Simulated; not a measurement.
# C2H10In2O2: a spread of methods and bases

How do the results and run time of C2H10In2O2 respond when the settings are drawn wide?

Method: the settings change from run to run; program: unnamed code, Gaussian basis.

1 further run of the same task is left out (it didn't finish). Runs told in other sessions of the task aren't counted.

## Step 1: The relaxed structure

The geometry comes from an earlier relaxation with PBE0-D4 in a triple-zeta def2 set; it is a stationary point, not always the lowest conformer. In takes a core potential in def2 sets; no spin-orbit term is included.

SMILES `C[O+]1[InH2-][O+](C)[InH2-]1`, 16 atoms, charge 0, spin multiplicity 1.

Atoms are counted from 1 here; the program's logs count them from 0.

Bond lengths: C1–O2 1.408 Å, C1–H7 1.095 Å, C1–H8 1.095 Å, C1–H9 1.098 Å, O2–In3 2.160 Å, O2–In6 2.160 Å, In3–O4 2.160 Å, In3–H10 1.717 Å, In3–H11 1.707 Å, O4–C5 1.408 Å, O4–In6 2.160 Å, C5–H12 1.095 Å, C5–H13 1.098 Å, C5–H14 1.095 Å, In6–H15 1.717 Å, In6–H16 1.707 Å. Angles: O2–C1–H7 110.5°, O2–C1–H8 110.5°, O2–C1–H9 112.2°, H7–C1–H8 107.3°, H7–C1–H9 108.1°, H8–C1–H9 108.1°, C1–O2–In3 121.1°, C1–O2–In6 121.1°, In3–O2–In6 100.9°, O2–In3–O4 79.1°, O2–In3–H10 106.7°, O2–In3–H11 107.2°, O4–In3–H10 106.7°, O4–In3–H11 107.2°, H10–In3–H11 135.5°, In3–O4–C5 121.1°, In3–O4–In6 100.9°, C5–O4–In6 121.1° and more.

## Step 2: SPW92/def2-TZVPP

This run has high accuracy.

Input file in.yaml:

```yaml
crystal:
  periodic: [false, false, false]
  atoms:
    - {symbol: C, position_ang: [0.017742, 2.515261, 0.219994]}
    - {symbol: O, position_ang: [-0.228295, 1.234154, 0.750745]}
    - {symbol: In, position_ang: [1.380745, -0.174713, 1.055368]}
    - {symbol: O, position_ang: [-0.115818, -1.449690, 0.159788]}
    - {symbol: C, position_ang: [0.222638, -2.364855, -0.855888]}
    - {symbol: In, position_ang: [-1.743092, -0.052092, -0.096510]}
    - {symbol: H, position_ang: [-0.900335, 3.112832, 0.217952]}
    - {symbol: H, position_ang: [0.752697, 3.049741, 0.831658]}
    - {symbol: H, position_ang: [0.398020, 2.471188, -0.808978]}
    - {symbol: H, position_ang: [2.551924, 0.141712, -0.159128]}
    - {symbol: H, position_ang: [1.422414, -0.540075, 2.722549]}
    - {symbol: H, position_ang: [1.011339, -3.043740, -0.513831]}
    - {symbol: H, position_ang: [0.576435, -1.862017, -1.765431]}
    - {symbol: H, position_ang: [-0.643598, -2.980131, -1.122409]}
    - {symbol: H, position_ang: [-1.822142, 0.313239, -1.771908]}
    - {symbol: H, position_ang: [-2.880654, -0.370824, 1.136028]}
basis:
  gaussian: {orbitals: def2-TZVPP}
hamiltonian: {xc: {name: SPW92}}
accuracy: high
output: {forces: true}
```

Started as:

```bash
$ dft run in.yaml --threads 4 --pin off --events-out ev --progress --plain --max-ram 11315MiB
```

What it wrote:

```text
Functional definition: SPW92
  name "SPW92"
  cite "Dirac, Proc. Camb. Phil. Soc. 26, 376 (1930) doi:10.1017/S0305004100016108"
  cite "Slater, Phys. Rev. 81, 385 (1951) doi:10.1103/PhysRev.81.385"
  cite "Perdew & Wang, Phys. Rev. B 45, 13244 (1992) doi:10.1103/PhysRevB.45.13244"
  exchange = slater_x
  correlation = pw_c
6956 factors; integrals over basis functions are off by at most 1.2e-7 eV
mean field evaluation 1: about -16594.7030 eV, gradient 9.9e1 eV
mean field evaluation 2: about -16436.1099 eV, gradient 2.6e2 eV
mean field evaluation 4: about -16613.4365 eV, gradient 1.8e1 eV
mean field evaluation 8: about -16614.0880 eV, gradient 5.0e-1 eV
mean field evaluation 16: about -16614.0851 eV, gradient 2.6e-4 eV
mean field -16614.08505410 eV, -610.5563643070 hartree, gradient 1.8e-8 eV, S^2 0.000000; 0 other end points of the search recorded, 0 dependent functions left out
the calculation of the forces begins
reference -16614.08506114 eV, -610.5563645655 hartree; 40, 40 occupied and 324, 324 virtual orbitals, 6956 factors
Total energy: -16614.08506114 eV, -610.5563645655 hartree
Atom 0 at     0.017742     2.515261     0.219994 Å, force    -0.061203    -0.429543     0.118203 eV/Å
Atom 1 at    -0.228295     1.234154     0.750745 Å, force    -0.006500    -0.125548     0.004932 eV/Å
Atom 2 at     1.380745    -0.174713     1.055368 Å, force    -0.205617     0.014885    -0.108807 eV/Å
Atom 3 at    -0.115818    -1.449690     0.159788 Å, force    -0.015478     0.111327     0.055675 eV/Å
Atom 4 at     0.222638    -2.364855    -0.855888 Å, force    -0.094297     0.333808     0.288967 eV/Å
Atom 5 at    -1.743092    -0.052092    -0.096510 Å, force     0.227076    -0.002021     0.051532 eV/Å
Atom 6 at    -0.900335     3.112832     0.217952 Å, force    -0.250794     0.153995     0.003730 eV/Å
Atom 7 at     0.752697     3.049741     0.831658 Å, force     0.197554     0.136310     0.170401 eV/Å
Atom 8 at     0.398020     2.471188    -0.808978 Å, force     0.112628    -0.008484    -0.304029 eV/Å
Atom 9 at     2.551924     0.141712    -0.159128 Å, force    -0.074290    -0.005101     0.009107 eV/Å
Atom 10 at     1.422414    -0.540075     2.722549 Å, force    -0.048837     0.015453    -0.079581 eV/Å
Atom 11 at     1.011339    -3.043740    -0.513831 Å, force     0.211593    -0.178650     0.100154 eV/Å
Atom 12 at     0.576435    -1.862017    -1.765431 Å, force     0.105355     0.145078    -0.270967 eV/Å
Atom 13 at    -0.643598    -2.980131    -1.122409 Å, force    -0.237081    -0.161576    -0.065294 eV/Å
Atom 14 at    -1.822142     0.313239    -1.771908 Å, force     0.050133    -0.009945     0.054652 eV/Å
Atom 15 at    -2.880654    -0.370824     1.136028 Å, force     0.089757     0.010014    -0.028676 eV/Å
Dipole moment:     0.081013     0.050788    -0.214301 e Å
```

Wall time 46 s (4 threads of Arm Neoverse V2, shared host); peak memory 4.6 GiB.

Largest force 0.451 eV/Å, dipole 1.13 D.

## Step 3: revPBE/def2-TZVPP

This run has multiplicity 3, restricted open-shell orbitals, D3(BJ) with three-body dispersion, the search for lower states set to off.

Edit in.yaml of step 2 so:

```diff
@@ -21,4 +21,5 @@
   gaussian: {orbitals: def2-TZVPP}
-hamiltonian: {xc: {name: SPW92}}
-accuracy: high
+magnetization: {spin_polarized: false, initial_magnetization: 2}
+hamiltonian: {xc: {name: revPBE}, dispersion: d3bjatm}
+scf: {lower_state_search: off}
 output: {forces: true}
```

Same command.

What it wrote:

```text
Functional definition: revPBE
  name "revPBE"
  cite "Zhang & Yang, Phys. Rev. Lett. 80, 890 (1998) doi:10.1103/PhysRevLett.80.890"
  cite "Perdew, Burke & Ernzerhof, Phys. Rev. Lett. 77, 3865 (1996) doi:10.1103/PhysRevLett.77.3865"
  parameter kappa = 1.245
  parameter beta = 0.06672455060314922
  exchange = pbe_x(kappa = kappa, mu = beta*pi^2/3)
  correlation = pbe_c(beta = beta)
these checks for a lower state are left out or cut short: stability, starts, cluster_reference, orbital_swaps, neighbouring_geometries, increment
2028 factors; their error is unknown
mean field evaluation 1: about -16654.9855 eV, gradient 1.0e2 eV
mean field evaluation 2: about -16364.8891 eV, gradient 3.0e2 eV
mean field evaluation 4: about -16673.6201 eV, gradient 4.3e1 eV
mean field evaluation 8: about -16675.6878 eV, gradient 2.5e1 eV
mean field evaluation 16: about -16654.9848 eV, gradient 1.0e2 eV
mean field -16677.64209214 eV, -612.8920423744 hartree, gradient 2.6e-6 eV, S^2 2.000000; 0 other end points of the search recorded, 0 dependent functions left out
the calculation of the forces begins
reference -16677.64221574 eV, -612.8920469164 hartree; 41, 39 occupied and 323, 325 virtual orbitals, 2028 factors
Total energy: -16678.50611006 eV, -612.9237944473 hartree
Atom 0 at     0.017742     2.515261     0.219994 Å, force    -0.065994     0.851101     0.264121 eV/Å
Atom 1 at    -0.228295     1.234154     0.750745 Å, force     0.089352    -0.196017    -0.261303 eV/Å
Atom 2 at     1.380745    -0.174713     1.055368 Å, force     1.193511    -0.114687     0.745309 eV/Å
Atom 3 at    -0.115818    -1.449690     0.159788 Å, force     0.068550     0.294844    -0.152931 eV/Å
Atom 4 at     0.222638    -2.364855    -0.855888 Å, force     0.008391    -0.884696    -0.117272 eV/Å
Atom 5 at    -1.743092    -0.052092    -0.096510 Å, force    -1.396205    -0.012581    -0.209317 eV/Å
Atom 6 at    -0.900335     3.112832     0.217952 Å, force    -0.321094     0.007439    -0.093234 eV/Å
Atom 7 at     0.752697     3.049741     0.831658 Å, force     0.304358    -0.016885     0.138225 eV/Å
Atom 8 at     0.398020     2.471188    -0.808978 Å, force     0.060873    -0.102805    -0.172873 eV/Å
Atom 9 at     2.551924     0.141712    -0.159128 Å, force     0.117067     0.040016    -0.160184 eV/Å
Atom 10 at     1.422414    -0.540075     2.722549 Å, force     0.105182    -0.040029     0.201739 eV/Å
Atom 11 at     1.011339    -3.043740    -0.513831 Å, force     0.304337    -0.018262     0.137429 eV/Å
Atom 12 at     0.576435    -1.862017    -1.765431 Å, force     0.048057     0.170534    -0.113469 eV/Å
Atom 13 at    -0.643598    -2.980131    -1.122409 Å, force    -0.320740     0.005698    -0.093415 eV/Å
Atom 14 at    -1.822142     0.313239    -1.771908 Å, force     0.017702     0.044016    -0.197067 eV/Å
Atom 15 at    -2.880654    -0.370824     1.136028 Å, force    -0.213347    -0.027687     0.084242 eV/Å
Dipole moment:     0.149685     0.093851    -0.395727 e Å
Checks for a lower state left out: stability, starts, cluster_reference, orbital_swaps, neighbouring_geometries, increment
```

It took 11 s on 4 threads of Arm Neoverse V2, shared host.

Largest force 1.412 eV/Å, dipole 2.08 D.

## Step 4: BHLYP/x2c-TZVPPall

Set apart from the defaults: finite nuclei.

Edit in.yaml of step 3 so:

```diff
@@ -20,6 +20,4 @@
 basis:
-  gaussian: {orbitals: def2-TZVPP}
-magnetization: {spin_polarized: false, initial_magnetization: 2}
-hamiltonian: {xc: {name: revPBE}, dispersion: d3bjatm}
-scf: {lower_state_search: off}
+  gaussian: {orbitals: x2c-TZVPPall, nuclear_model: gaussian}
+hamiltonian: {xc: {name: BHLYP}}
 output: {forces: true}
```

The command is unchanged.

What it wrote:

```text
Functional definition: BHLYP
  name "BHLYP"
  cite "Becke, J. Chem. Phys. 98, 1372 (1993) doi:10.1063/1.464304"
  cite "Becke, Phys. Rev. A 38, 3098 (1988) doi:10.1103/PhysRevA.38.3098"
  cite "Lee, Yang & Parr, Phys. Rev. B 37, 785 (1988) doi:10.1103/PhysRevB.37.785"
  parameter a = 0.5
  exchange = (1 - a)*b88_x + a*exact_x
  correlation = lyp_c
2846 factors; their error is unknown
mean field evaluation 1: about -326380.8393 eV, gradient 6.7e1 eV
mean field evaluation 2: about -326374.7993 eV, gradient 9.0e1 eV
mean field evaluation 4: about -326389.0756 eV, gradient 3.5e0 eV
mean field evaluation 8: about -326389.1027 eV, gradient 1.2e-1 eV
mean field evaluation 16: about -326390.6537 eV, gradient 6.1e-4 eV
mean field -326390.65367957 eV, -11994.6352871933 hartree, gradient 3.4e-5 eV, S^2 0.000000; 0 other end points of the search recorded, 0 dependent functions left out
the calculation of the forces begins
reference -326390.65393522 eV, -11994.6352965880 hartree; 68, 68 occupied and 316, 316 virtual orbitals, 2846 factors
Total energy: -326390.65393522 eV, -11994.6352965880 hartree
Relativity: scalar
Atom 0 at     0.017742     2.515261     0.219994 Å, force     0.010348     0.210400    -0.008682 eV/Å
Atom 1 at    -0.228295     1.234154     0.750745 Å, force     0.081794     0.151665    -0.204271 eV/Å
Atom 2 at     1.380745    -0.174713     1.055368 Å, force    -0.068409    -0.011237     0.035580 eV/Å
Atom 3 at    -0.115818    -1.449690     0.159788 Å, force     0.090832    -0.044139    -0.249247 eV/Å
Atom 4 at     0.222638    -2.364855    -0.855888 Å, force     0.026152    -0.185666    -0.093394 eV/Å
Atom 5 at    -1.743092    -0.052092    -0.096510 Å, force     0.027558    -0.014870     0.071863 eV/Å
Atom 6 at    -0.900335     3.112832     0.217952 Å, force     0.280857    -0.186767     0.001125 eV/Å
Atom 7 at     0.752697     3.049741     0.831658 Å, force    -0.225205    -0.168270    -0.186511 eV/Å
Atom 8 at     0.398020     2.471188    -0.808978 Å, force    -0.124514    -0.008837     0.334720 eV/Å
Atom 9 at     2.551924     0.141712    -0.159128 Å, force    -0.004083    -0.008014     0.035763 eV/Å
Atom 10 at     1.422414    -0.540075     2.722549 Å, force     0.033864     0.005222    -0.017296 eV/Å
Atom 11 at     1.011339    -3.043740    -0.513831 Å, force    -0.241973     0.211260    -0.102547 eV/Å
Atom 12 at     0.576435    -1.862017    -1.765431 Å, force    -0.117567    -0.142161     0.305348 eV/Å
Atom 13 at    -0.643598    -2.980131    -1.122409 Å, force     0.264936     0.191595     0.083392 eV/Å
Atom 14 at    -1.822142     0.313239    -1.771908 Å, force    -0.020545    -0.007251     0.029333 eV/Å
Atom 15 at    -2.880654    -0.370824     1.136028 Å, force    -0.014045     0.007069    -0.035177 eV/Å
Dipole moment:     0.090396     0.056660    -0.239066 e Å
```

Run time: 25 s. Hardware: 4 threads of Arm Neoverse V2, shared host; peak memory 2.5 GiB.

Largest force 0.357 eV/Å, dipole 1.26 D.

## Step 5: B97/ANO-RCC-VTZP

Edit in.yaml of step 4 so:

```diff
@@ -20,4 +20,4 @@
 basis:
-  gaussian: {orbitals: x2c-TZVPPall, nuclear_model: gaussian}
-hamiltonian: {xc: {name: BHLYP}}
+  gaussian: {orbitals: ANO-RCC-VTZP}
+hamiltonian: {xc: {name: B97}}
 output: {forces: true}
```

The command is unchanged.

What it wrote:

```text
Functional definition: B97
  name "B97"
  cite "Becke, J. Chem. Phys. 107, 8554 (1997) doi:10.1063/1.475007"
  parameter cx = 0.1943
  parameter cx0 = 0.8094
  parameter cx1 = 0.5073
  parameter cx2 = 0.7481
  parameter css0 = 0.1737
  parameter css1 = 2.3487
  parameter css2 = -2.4868
  parameter cos0 = 0.9454
  parameter cos1 = 0.7471
  parameter cos2 = -4.5961
  exchange = spin_sum(e_x_unif_s*poly(b97_u_x, cx0, cx1, cx2)) + cx*exact_x
  correlation = spin_sum(e_c_pw_same_spin*poly(b97_u_same, css0, css1, css2))
      + integral(e_c_pw_opposite_spin*poly(b97_u_opposite, cos0, cos1, cos2))
2910 factors; their error is unknown
mean field evaluation 1: about -326372.7803 eV, gradient 8.0e1 eV
mean field evaluation 2: about -326337.8814 eV, gradient 1.6e2 eV
mean field evaluation 4: about -326385.0864 eV, gradient 8.7e0 eV
mean field evaluation 8: about -326385.2137 eV, gradient 4.5e-1 eV
mean field evaluation 16: about -326385.3743 eV, gradient 4.0e-3 eV
mean field -326385.37432569 eV, -11994.4412745165 hartree, gradient 3.1e-5 eV, S^2 0.000000; 0 other end points of the search recorded, 0 dependent functions left out
the calculation of the forces begins
reference -326385.37440756 eV, -11994.4412775252 hartree; 68, 68 occupied and 328, 328 virtual orbitals, 2910 factors
Total energy: -326385.37440756 eV, -11994.4412775252 hartree
Relativity: scalar
Atom 0 at     0.017742     2.515261     0.219994 Å, force     0.043673     0.296615    -0.089539 eV/Å
Atom 1 at    -0.228295     1.234154     0.750745 Å, force    -0.052894     0.004510     0.144969 eV/Å
Atom 2 at     1.380745    -0.174713     1.055368 Å, force     0.300861    -0.019775     0.144910 eV/Å
Atom 3 at    -0.115818    -1.449690     0.159788 Å, force    -0.049016    -0.068875     0.127576 eV/Å
Atom 4 at     0.222638    -2.364855    -0.855888 Å, force     0.064866    -0.226917    -0.202606 eV/Å
Atom 5 at    -1.743092    -0.052092    -0.096510 Å, force    -0.323871     0.004878    -0.084607 eV/Å
Atom 6 at    -0.900335     3.112832     0.217952 Å, force    -0.012517     0.017218    -0.000901 eV/Å
Atom 7 at     0.752697     3.049741     0.831658 Å, force     0.011467     0.015541     0.008264 eV/Å
Atom 8 at     0.398020     2.471188    -0.808978 Å, force     0.007722     0.009554    -0.019676 eV/Å
Atom 9 at     2.551924     0.141712    -0.159128 Å, force     0.064246     0.015104    -0.056223 eV/Å
Atom 10 at     1.422414    -0.540075     2.722549 Å, force     0.005595    -0.018061     0.083027 eV/Å
Atom 11 at     1.011339    -3.043740    -0.513831 Å, force     0.012868    -0.016968     0.000714 eV/Å
Atom 12 at     0.576435    -1.862017    -1.765431 Å, force     0.008298     0.000762    -0.021985 eV/Å
Atom 13 at    -0.643598    -2.980131    -1.122409 Å, force    -0.010904    -0.016231    -0.008472 eV/Å
Atom 14 at    -1.822142     0.313239    -1.771908 Å, force    -0.011150     0.018156    -0.084371 eV/Å
Atom 15 at    -2.880654    -0.370824     1.136028 Å, force    -0.059242    -0.015511     0.058920 eV/Å
Dipole moment:     0.083026     0.052041    -0.219583 e Å
```

It took 76 s on 4 threads of Arm Neoverse V2, shared host; peak memory 2.7 GiB.

Largest force 0.335 eV/Å, dipole 1.15 D.

## Step 6: HSE06/def2-TZVP

This run has D3(BJ) dispersion.

Edit in.yaml of step 5 so:

```diff
@@ -20,4 +20,3 @@
 basis:
-  gaussian: {orbitals: ANO-RCC-VTZP}
-hamiltonian: {xc: {name: B97}}
-output: {forces: true}
+  gaussian: {orbitals: def2-TZVP}
+hamiltonian: {xc: {name: HSE06}, dispersion: d3bj}
```

Same command.

What it wrote:

```text
Functional definition: HSE06
  name "HSE06"
  cite "Heyd, Scuseria & Ernzerhof, J. Chem. Phys. 118, 8207 (2003) doi:10.1063/1.1564060"
  cite "Krukau, Vydrov, Izmaylov & Scuseria, J. Chem. Phys. 125, 224106 (2006) doi:10.1063/1.2404663"
  cite "Heyd & Scuseria, J. Chem. Phys. 120, 7274 (2004) doi:10.1063/1.1668634"
  cite "Ernzerhof & Perdew, J. Chem. Phys. 109, 3313 (1998) doi:10.1063/1.476928"
  cite "Perdew, Burke & Ernzerhof, Phys. Rev. Lett. 77, 3865 (1996) doi:10.1103/PhysRevLett.77.3865"
  parent pbe
  parameter a = 0.25
  parameter omega = 0.11/bohr
  # The whole range is PBE's own exchange, as in plane waves. The composition of these papers is wPBEh.
  exchange = pbe_x - a*pbe_x_sr(omega) + a*exact_x_sr(omega)
  correlation = pbe_c
2064 factors; their error is unknown
138 factors; integrals over basis functions are off by at most 3.7e-7 eV
mean field evaluation 1: about -16662.1250 eV, gradient 7.9e1 eV
mean field evaluation 2: about -16626.7539 eV, gradient 1.5e2 eV
mean field evaluation 4: about -16674.1830 eV, gradient 8.6e0 eV
mean field evaluation 8: about -16674.3250 eV, gradient 8.1e-2 eV
mean field evaluation 16: about -16674.4092 eV, gradient 1.8e-4 eV
mean field -16674.40919821 eV, -612.7732357138 hartree, gradient 3.2e-5 eV, S^2 0.000000; 0 other end points of the search recorded, 0 dependent functions left out
reference -16674.40927472 eV, -612.7732385255 hartree; 40, 40 occupied and 244, 244 virtual orbitals, 2064 factors
Total energy: -16674.71721106 eV, -612.7845549771 hartree
```

It took 6 s on 4 threads of Arm Neoverse V2, shared host.

## Step 7: B97/def2-SVP

Edit in.yaml of step 6 so:

```diff
@@ -20,3 +20,4 @@
 basis:
-  gaussian: {orbitals: def2-TZVP}
-hamiltonian: {xc: {name: HSE06}, dispersion: d3bj}
+  gaussian: {orbitals: def2-SVP}
+hamiltonian: {xc: {name: B97}}
+output: {forces: true}
```

Launched as before.

What it wrote:

```text
Functional definition: B97
  name "B97"
  cite "Becke, J. Chem. Phys. 107, 8554 (1997) doi:10.1063/1.475007"
  parameter cx = 0.1943
  parameter cx0 = 0.8094
  parameter cx1 = 0.5073
  parameter cx2 = 0.7481
  parameter css0 = 0.1737
  parameter css1 = 2.3487
  parameter css2 = -2.4868
  parameter cos0 = 0.9454
  parameter cos1 = 0.7471
  parameter cos2 = -4.5961
  exchange = spin_sum(e_x_unif_s*poly(b97_u_x, cx0, cx1, cx2)) + cx*exact_x
  correlation = spin_sum(e_c_pw_same_spin*poly(b97_u_same, css0, css1, css2))
      + integral(e_c_pw_opposite_spin*poly(b97_u_opposite, cos0, cos1, cos2))
1742 factors; integrals over basis functions are off by at most 1.4e-3 eV
mean field evaluation 1: about -16663.5967 eV, gradient 6.7e1 eV
mean field evaluation 2: about -16641.4327 eV, gradient 1.2e2 eV
mean field evaluation 4: about -16673.0880 eV, gradient 5.5e0 eV
mean field evaluation 8: about -16673.3567 eV, gradient 1.6e-1 eV
mean field evaluation 16: about -16673.3568 eV, gradient 3.4e-5 eV
mean field -16673.35677270 eV, -612.7345597895 hartree, gradient 3.4e-5 eV, S^2 0.000000; 0 other end points of the search recorded, 0 dependent functions left out
the calculation of the forces begins
reference -16673.35681376 eV, -612.7345612986 hartree; 40, 40 occupied and 118, 118 virtual orbitals, 1742 factors
Total energy: -16673.35681376 eV, -612.7345612986 hartree
Atom 0 at     0.017742     2.515261     0.219994 Å, force    -0.053995    -0.228938     0.119915 eV/Å
Atom 1 at    -0.228295     1.234154     0.750745 Å, force    -0.023979     0.260021     0.093285 eV/Å
Atom 2 at     1.380745    -0.174713     1.055368 Å, force     0.392955    -0.036855     0.239481 eV/Å
Atom 3 at    -0.115818    -1.449690     0.159788 Å, force    -0.000354    -0.275742    -0.026054 eV/Å
Atom 4 at     0.222638    -2.364855    -0.855888 Å, force    -0.071175     0.152238     0.206610 eV/Å
Atom 5 at    -1.743092    -0.052092    -0.096510 Å, force    -0.456245    -0.003280    -0.072749 eV/Å
Atom 6 at    -0.900335     3.112832     0.217952 Å, force    -0.291595     0.239691    -0.009730 eV/Å
Atom 7 at     0.752697     3.049741     0.831658 Å, force     0.243009     0.218697     0.188914 eV/Å
Atom 8 at     0.398020     2.471188    -0.808978 Å, force     0.135892     0.043367    -0.361460 eV/Å
Atom 9 at     2.551924     0.141712    -0.159128 Å, force     0.144553     0.032448    -0.119786 eV/Å
Atom 10 at     1.422414    -0.540075     2.722549 Å, force     0.031810    -0.039107     0.183601 eV/Å
Atom 11 at     1.011339    -3.043740    -0.513831 Å, force     0.263913    -0.257176     0.083063 eV/Å
Atom 12 at     0.576435    -1.862017    -1.765431 Å, force     0.131635     0.124179    -0.344463 eV/Å
Atom 13 at    -0.643598    -2.980131    -1.122409 Å, force    -0.271018    -0.236814    -0.114189 eV/Å
Atom 14 at    -1.822142     0.313239    -1.771908 Å, force    -0.029637     0.039391    -0.184357 eV/Å
Atom 15 at    -2.880654    -0.370824     1.136028 Å, force    -0.145770    -0.032121     0.117920 eV/Å
Dipole moment:     0.094324     0.059110    -0.249506 e Å
```

Run time: 8 s. Hardware: 4 threads of Arm Neoverse V2, shared host.

Largest force 0.462 eV/Å, dipole 1.31 D.

(Part 1 of 2 ends here.)
